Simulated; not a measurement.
**C₈H₆O: single points with varied inputs**

How do the results and run time of C₈H₆O respond when the settings are drawn wide?

The runs use an electronic-structure code, Gaussian basis; the settings change from run to run.

## 1. The molecule

The geometry comes from an earlier relaxation with PBE0-D4 in a triple-zeta def2 set; it is a stationary point, not always the lowest conformer.

SMILES `c1ccc2occc2c1`, 15 atoms, charge 0, spin multiplicity 1.

Atoms are counted from 1 here; the program's logs count them from 0.

Bond lengths: C1–C2 1.399 Å, C1–C9 1.382 Å, C1–H10 1.084 Å, C2–C3 1.385 Å, C2–H11 1.084 Å, C3–C4 1.381 Å, C3–H12 1.083 Å, C4–O5 1.357 Å, C4–C8 1.399 Å, O5–C6 1.360 Å, C6–C7 1.348 Å, C6–H13 1.078 Å, C7–C8 1.435 Å, C7–H14 1.078 Å, C8–C9 1.394 Å, C9–H15 1.084 Å. Angles: C2–C1–C9 121.4°, C2–C1–H10 119.1°, C9–C1–H10 119.5°, C1–C2–C3 121.3°, C1–C2–H11 119.3°, C3–C2–H11 119.3°, C2–C3–C4 116.4°, C2–C3–H12 122.2°, C4–C3–H12 121.4°, C3–C4–O5 126.0°, C3–C4–C8 123.7°, O5–C4–C8 110.3°, C4–O5–C6 106.1°, O5–C6–C7 112.4°, O5–C6–H13 115.3°, C7–C6–H13 132.3°, C6–C7–C8 105.8°, C6–C7–H14 126.2° and more.

As a file:

```mol
C8H6O
  3D, bonds by distance, orders not assigned

 15 16  0  0  0  0  0  0  0  0999 V2000
   -0.8490   -1.7560    0.5705 C   0  0
    0.5371   -1.9453    0.5795 C   0  0
    1.4057   -0.9237    0.2343 C   0  0
    0.8281    0.2810   -0.1159 C   0  0
    1.4910    1.4060   -0.4856 O   0  0
    0.5368    2.3410   -0.7396 C   0  0
   -0.7109    1.8675   -0.5493 C   0  0
   -0.5526    0.5024   -0.1350 C   0  0
   -1.4071   -0.5420    0.2167 C   0  0
   -1.4952   -2.5807    0.8473 H   0  0
    0.9394   -2.9108    0.8624 H   0  0
    2.4804   -1.0552    0.2367 H   0  0
    0.9070    3.3049   -1.0495 H   0  0
   -1.6285    2.4172   -0.6857 H   0  0
   -2.4824   -0.4063    0.2132 H   0  0
  1  2  8  0
  2  3  8  0
  3  4  8  0
  4  5  8  0
  5  6  8  0
  6  7  8  0
  7  8  8  0
  8  9  8  0
  1 10  8  0
  2 11  8  0
  3 12  8  0
  6 13  8  0
  7 14  8  0
  9 15  8  0
  1  9  8  0
  4  8  8  0
M  END
```

## 2. PBE/cc-pVDZ

This run has unrestricted orbitals, a grid of angular degree 11, high accuracy.

The input, in.yaml:

```yaml
crystal:
  periodic: [false, false, false]
  atoms:
    - {symbol: C, position_ang: [-0.848953, -1.755983, 0.570534]}
    - {symbol: C, position_ang: [0.537137, -1.945255, 0.579493]}
    - {symbol: C, position_ang: [1.405712, -0.923730, 0.234332]}
    - {symbol: C, position_ang: [0.828113, 0.280971, -0.115890]}
    - {symbol: O, position_ang: [1.491025, 1.406019, -0.485570]}
    - {symbol: C, position_ang: [0.536783, 2.340984, -0.739631]}
    - {symbol: C, position_ang: [-0.710868, 1.867534, -0.549323]}
    - {symbol: C, position_ang: [-0.552635, 0.502353, -0.135003]}
    - {symbol: C, position_ang: [-1.407082, -0.541987, 0.216719]}
    - {symbol: H, position_ang: [-1.495244, -2.580724, 0.847313]}
    - {symbol: H, position_ang: [0.939438, -2.910817, 0.862406]}
    - {symbol: H, position_ang: [2.480394, -1.055203, 0.236678]}
    - {symbol: H, position_ang: [0.907014, 3.304927, -1.049466]}
    - {symbol: H, position_ang: [-1.628459, 2.417205, -0.685747]}
    - {symbol: H, position_ang: [-2.482362, -0.406286, 0.213156]}
basis:
  gaussian: {orbitals: cc-pVDZ, final_grid: {core_spheres: 5, valence_spheres: 4, degree: 11}}
magnetization: {spin_polarized: true, initial_magnetization: 0}
hamiltonian: {xc: {name: PBE}}
accuracy: high
output: {forces: true}
```

Run with:

```bash
$ dft run in.yaml --threads 2 --pin off --events-out ev --progress --plain --max-ram 32768MiB --backend cpu
```

The log of the run, shortened:

```text
Functional definition: PBE
  name "PBE"
  cite "Perdew, Burke & Ernzerhof, Phys. Rev. Lett. 77, 3865 (1996) doi:10.1103/PhysRevLett.77.3865"
  parent pbe
[...]
3758 factors; integrals over basis functions are off by at most 6.9e-9 eV
[...]
mean field -10428.28194459 eV, -383.2322929204 hartree, gradient 8.1e-8 eV, S^2 0.000000; 0 other end points of the search recorded, 0 dependent functions left out
[...]
reference -10428.28195159 eV, -383.2322931774 hartree; 31, 31 occupied and 125, 125 virtual orbitals, 3758 factors
Total energy: -10428.28195159 eV, -383.2322931774 hartree
Atom 0 at    -0.848953    -1.755983     0.570534 Å, force    -0.001839    -0.244108     0.074565 eV/Å
Atom 1 at     0.537137    -1.945255     0.579493 Å, force     0.018502    -0.304476     0.093755 eV/Å
Atom 2 at     1.405712    -0.923730     0.234332 Å, force     0.125212     0.063557    -0.024042 eV/Å
Atom 3 at     0.828113     0.280971    -0.115890 Å, force     0.249575     0.018254    -0.014304 eV/Å
Atom 4 at     1.491025     1.406019    -0.485570 Å, force     1.069372     0.145155    -0.084532 eV/Å
Atom 5 at     0.536783     2.340984    -0.739631 Å, force     0.354758     0.266217    -0.092142 eV/Å
Atom 6 at    -0.710868     1.867534    -0.549323 Å, force    -0.770010    -0.266797     0.107717 eV/Å
Atom 7 at    -0.552635     0.502353    -0.135003 Å, force    -0.432998     0.357874    -0.093576 eV/Å
Atom 8 at    -1.407082    -0.541987     0.216719 Å, force    -0.121681    -0.010091     0.007706 eV/Å
Atom 9 at    -1.495244    -2.580724     0.847313 Å, force    -0.338694    -0.427631     0.143593 eV/Å
Atom 10 at     0.939438    -2.910817     0.862406 Å, force     0.162518    -0.512054     0.151670 eV/Å
Atom 11 at     2.480394    -1.055203     0.236678 Å, force     0.611614    -0.134564     0.019606 eV/Å
Atom 12 at     0.907014     3.304927    -1.049466 Å, force     0.152591     0.599284    -0.189785 eV/Å
Atom 13 at    -1.628459     2.417205    -0.685747 Å, force    -0.467550     0.325700    -0.083943 eV/Å
Atom 14 at    -2.482362    -0.406286     0.213156 Å, force    -0.611369     0.123678    -0.016287 eV/Å
Dipole moment:    -0.080857     0.094175    -0.026108 e Å
```

It took 11 s on 2 threads of AMD EPYC 7R13, shared host; peak memory 0.69 GiB.

Largest force 1.082 eV/Å, dipole 0.61 D, ⟨S²⟩ 0.000.

## 3. PBE-QIDH/def2-mTZVP

This run has a point charge of -1.00 e beside it.

Changes to in.yaml since step 2:

```diff
@@ -19,6 +19,4 @@
 basis:
-  gaussian: {orbitals: cc-pVDZ, final_grid: {core_spheres: 5, valence_spheres: 4, degree: 11}}
-magnetization: {spin_polarized: true, initial_magnetization: 0}
-hamiltonian: {xc: {name: PBE}}
-accuracy: high
+  gaussian: {orbitals: def2-mTZVP, point_charges: [{charge: -1.00, position_ang: [5.841, -0.567, 0.020]}]}
+hamiltonian: {xc: {name: PBE-QIDH}}
 output: {forces: true}
```

Same command.

The log of the run, shortened:

```text
Functional definition: PBE-QIDH
  name "PBE-QIDH"
  cite "Brémond, Sancho-García, Pérez-Jiménez & Adamo, J. Chem. Phys. 141, 031101 (2014) doi:10.1063/1.4890314"
  cite "Perdew, Burke & Ernzerhof, Phys. Rev. Lett. 77, 3865 (1996) doi:10.1103/PhysRevLett.77.3865"
[...]
1829 factors; integrals over basis functions are off by at most 1.3e-3 eV
[...]
mean field -10414.33128583 eV, -382.7196156671 hartree, gradient 6.0e-6 eV, S^2 0.000000; 0 other end points of the search recorded, 0 dependent functions left out
9 core orbitals not correlated: weight in the atoms' cores, before any rotation towards them, 1.000 or more for the frozen orbitals, at most 0.000 for the correlated occupied ones
reference -10414.33129968 eV, -382.7196161760 hartree; 22, 22 occupied and 163, 163 virtual orbitals, 1829 factors
second order -38.51255082 eV of doubles, -0.00000000 eV of singles
[...]
Atom 5 at     0.536783     2.340984    -0.739631 Å, force     0.157872    -0.076276     0.020158 eV/Å
Atom 6 at    -0.710868     1.867534    -0.549323 Å, force    -0.074844     0.016255    -0.004162 eV/Å
Atom 7 at    -0.552635     0.502353    -0.135003 Å, force     0.046308     0.010380    -0.003933 eV/Å
Atom 8 at    -1.407082    -0.541987     0.216719 Å, force    -0.052406    -0.031989     0.011708 eV/Å
Atom 9 at    -1.495244    -2.580724     0.847313 Å, force     0.049565     0.084642    -0.027782 eV/Å
Atom 10 at     0.939438    -2.910817     0.862406 Å, force    -0.012019     0.140347    -0.042228 eV/Å
Atom 11 at     2.480394    -1.055203     0.236678 Å, force     0.026570     0.068802    -0.017003 eV/Å
Atom 12 at     0.907014     3.304927    -1.049466 Å, force    -0.036884    -0.136521     0.043873 eV/Å
Atom 13 at    -1.628459     2.417205    -0.685747 Å, force     0.093896    -0.049430     0.011605 eV/Å
Atom 14 at    -2.482362    -0.406286     0.213156 Å, force     0.096122    -0.015793     0.001632 eV/Å
Dipole moment:     0.251645     0.031193    -0.016550 e Å
```

Wall time 26 s (2 threads of AMD EPYC 7R13, shared host); peak memory 0.76 GiB.

Largest force 0.271 eV/Å, dipole 1.22 D.

## 4. MP2/def2-mTZVP

This run has charge +1, multiplicity 2, atoms shaken by 0.03 Å, a point charge of -1.00 e beside it, relativity set to scalar, correlated electrons set to outside_noble_gas, high accuracy.

The input, in.yaml:

```yaml
crystal:
  periodic: [false, false, false]
  atoms:
    - {symbol: C, position_ang: [-0.851133, -1.769288, 0.550279]}
    - {symbol: C, position_ang: [0.586309, -1.936893, 0.527249]}
    - {symbol: C, position_ang: [1.440476, -0.952359, 0.238943]}
    - {symbol: C, position_ang: [0.848915, 0.304922, -0.129557]}
    - {symbol: O, position_ang: [1.521959, 1.359807, -0.438689]}
    - {symbol: C, position_ang: [0.504548, 2.353883, -0.740783]}
    - {symbol: C, position_ang: [-0.727411, 1.850992, -0.554357]}
    - {symbol: C, position_ang: [-0.548158, 0.486383, -0.140627]}
    - {symbol: C, position_ang: [-1.410676, -0.539978, 0.212845]}
    - {symbol: H, position_ang: [-1.487840, -2.561102, 0.840845]}
    - {symbol: H, position_ang: [0.926572, -2.959807, 0.884026]}
    - {symbol: H, position_ang: [2.446212, -1.011214, 0.251900]}
    - {symbol: H, position_ang: [0.923583, 3.279391, -1.058124]}
    - {symbol: H, position_ang: [-1.662843, 2.362759, -0.676384]}
    - {symbol: H, position_ang: [-2.495527, -0.472897, 0.206086]}
basis:
  gaussian: {orbitals: def2-mTZVP, point_charges: [{charge: -1.00, position_ang: [6.253, 0.452, -0.514]}]}
total_charge: 1
magnetization: {spin_polarized: true, initial_magnetization: 1}
hamiltonian: {xc: {name: HF}, pseudopotentials: {relativity: scalar}}
correlation: {method: mp2, electrons: outside_noble_gas}
accuracy: high
```

The command is unchanged.

The log of the run, shortened:

```text
Functional definition: HF
  name "HF"
  cite "Fock, Z. Phys. 61, 126 (1930) doi:10.1007/BF01340294"
  parent pbe
[...]
4123 factors; integrals over basis functions are off by at most 2.6e-8 eV
[...]
mean field -10377.45604794 eV, -381.3644756694 hartree, gradient 3.1e-8 eV, S^2 1.203621; 5 other end points of the search recorded, 0 dependent functions left out
9 core orbitals not correlated: weight in the atoms' cores, before any rotation towards them, 1.000 or more for the frozen orbitals, at most 0.000 for the correlated occupied ones
reference -10377.45604794 eV, -381.3644756694 hartree; 22, 21 occupied and 163, 164 virtual orbitals, 4123 factors
second order -31.54311066 eV of doubles, -0.00000000 eV of singles
Total energy: -10408.99915860 eV, -382.5236636055 hartree
Relativity: scalar
```

Run time: 40 s. Hardware: 2 threads of AMD EPYC 7R13, shared host; peak memory 1.4 GiB.

⟨S²⟩ 1.204. The spin excess of 0.45 shows a contaminated determinant.

## 5. wB97X/def2-TZVP

This run has a grid of angular degree 23, finite nuclei.

The input, in.yaml:

```yaml
crystal:
  periodic: [false, false, false]
  atoms:
    - {symbol: C, position_ang: [-0.848953, -1.755983, 0.570534]}
    - {symbol: C, position_ang: [0.537137, -1.945255, 0.579493]}
    - {symbol: C, position_ang: [1.405712, -0.923730, 0.234332]}
    - {symbol: C, position_ang: [0.828113, 0.280971, -0.115890]}
    - {symbol: O, position_ang: [1.491025, 1.406019, -0.485570]}
    - {symbol: C, position_ang: [0.536783, 2.340984, -0.739631]}
    - {symbol: C, position_ang: [-0.710868, 1.867534, -0.549323]}
    - {symbol: C, position_ang: [-0.552635, 0.502353, -0.135003]}
    - {symbol: C, position_ang: [-1.407082, -0.541987, 0.216719]}
    - {symbol: H, position_ang: [-1.495244, -2.580724, 0.847313]}
    - {symbol: H, position_ang: [0.939438, -2.910817, 0.862406]}
    - {symbol: H, position_ang: [2.480394, -1.055203, 0.236678]}
    - {symbol: H, position_ang: [0.907014, 3.304927, -1.049466]}
    - {symbol: H, position_ang: [-1.628459, 2.417205, -0.685747]}
    - {symbol: H, position_ang: [-2.482362, -0.406286, 0.213156]}
basis:
  gaussian: {orbitals: def2-TZVP, final_grid: {core_spheres: 8, valence_spheres: 7, degree: 23}, nuclear_model: gaussian}
hamiltonian: {xc: {name: wB97X}}
```

Run with:

```bash
$ dft run in.yaml --threads 2 --pin off --events-out ev --progress --plain --max-ram 32768MiB --backend cuda --devices 0, --max-vram 18GiB
```

The log of the run, shortened:

```text
Functional definition: wB97X
  name "wB97X"
  cite "Chai & Head-Gordon, J. Chem. Phys. 128, 084106 (2008) doi:10.1063/1.2834918"
  cite "Becke, J. Chem. Phys. 107, 8554 (1997) doi:10.1063/1.475007"
[...]
  # The coefficients of nought are those of the uniform gas.
[...]
      + exact_x_lr(omega)
[...]
      + integral(e_c_pw_opposite_spin*poly(b97_u_opposite, 1, cos1, cos2, cos3, cos4))
1855 factors; their error is unknown
462 factors; integrals over basis functions are off by at most 8.3e-6 eV
[...]
mean field -10441.18438542 eV, -383.7064488752 hartree, gradient 7.4e-5 eV, S^2 0.000000; 0 other end points of the search recorded, 0 dependent functions left out
reference -10441.18434134 eV, -383.7064472552 hartree; 31, 31 occupied and 284, 284 virtual orbitals, 1855 factors
Total energy: -10441.18434134 eV, -383.7064472552 hartree
```

Run time: 6 s. Hardware: 1 × H100 (card shared with other runs) with 2 threads of AMD EPYC 7R13, shared host; peak host memory 0.85 GiB.

(Continued in part 2 of 2.)
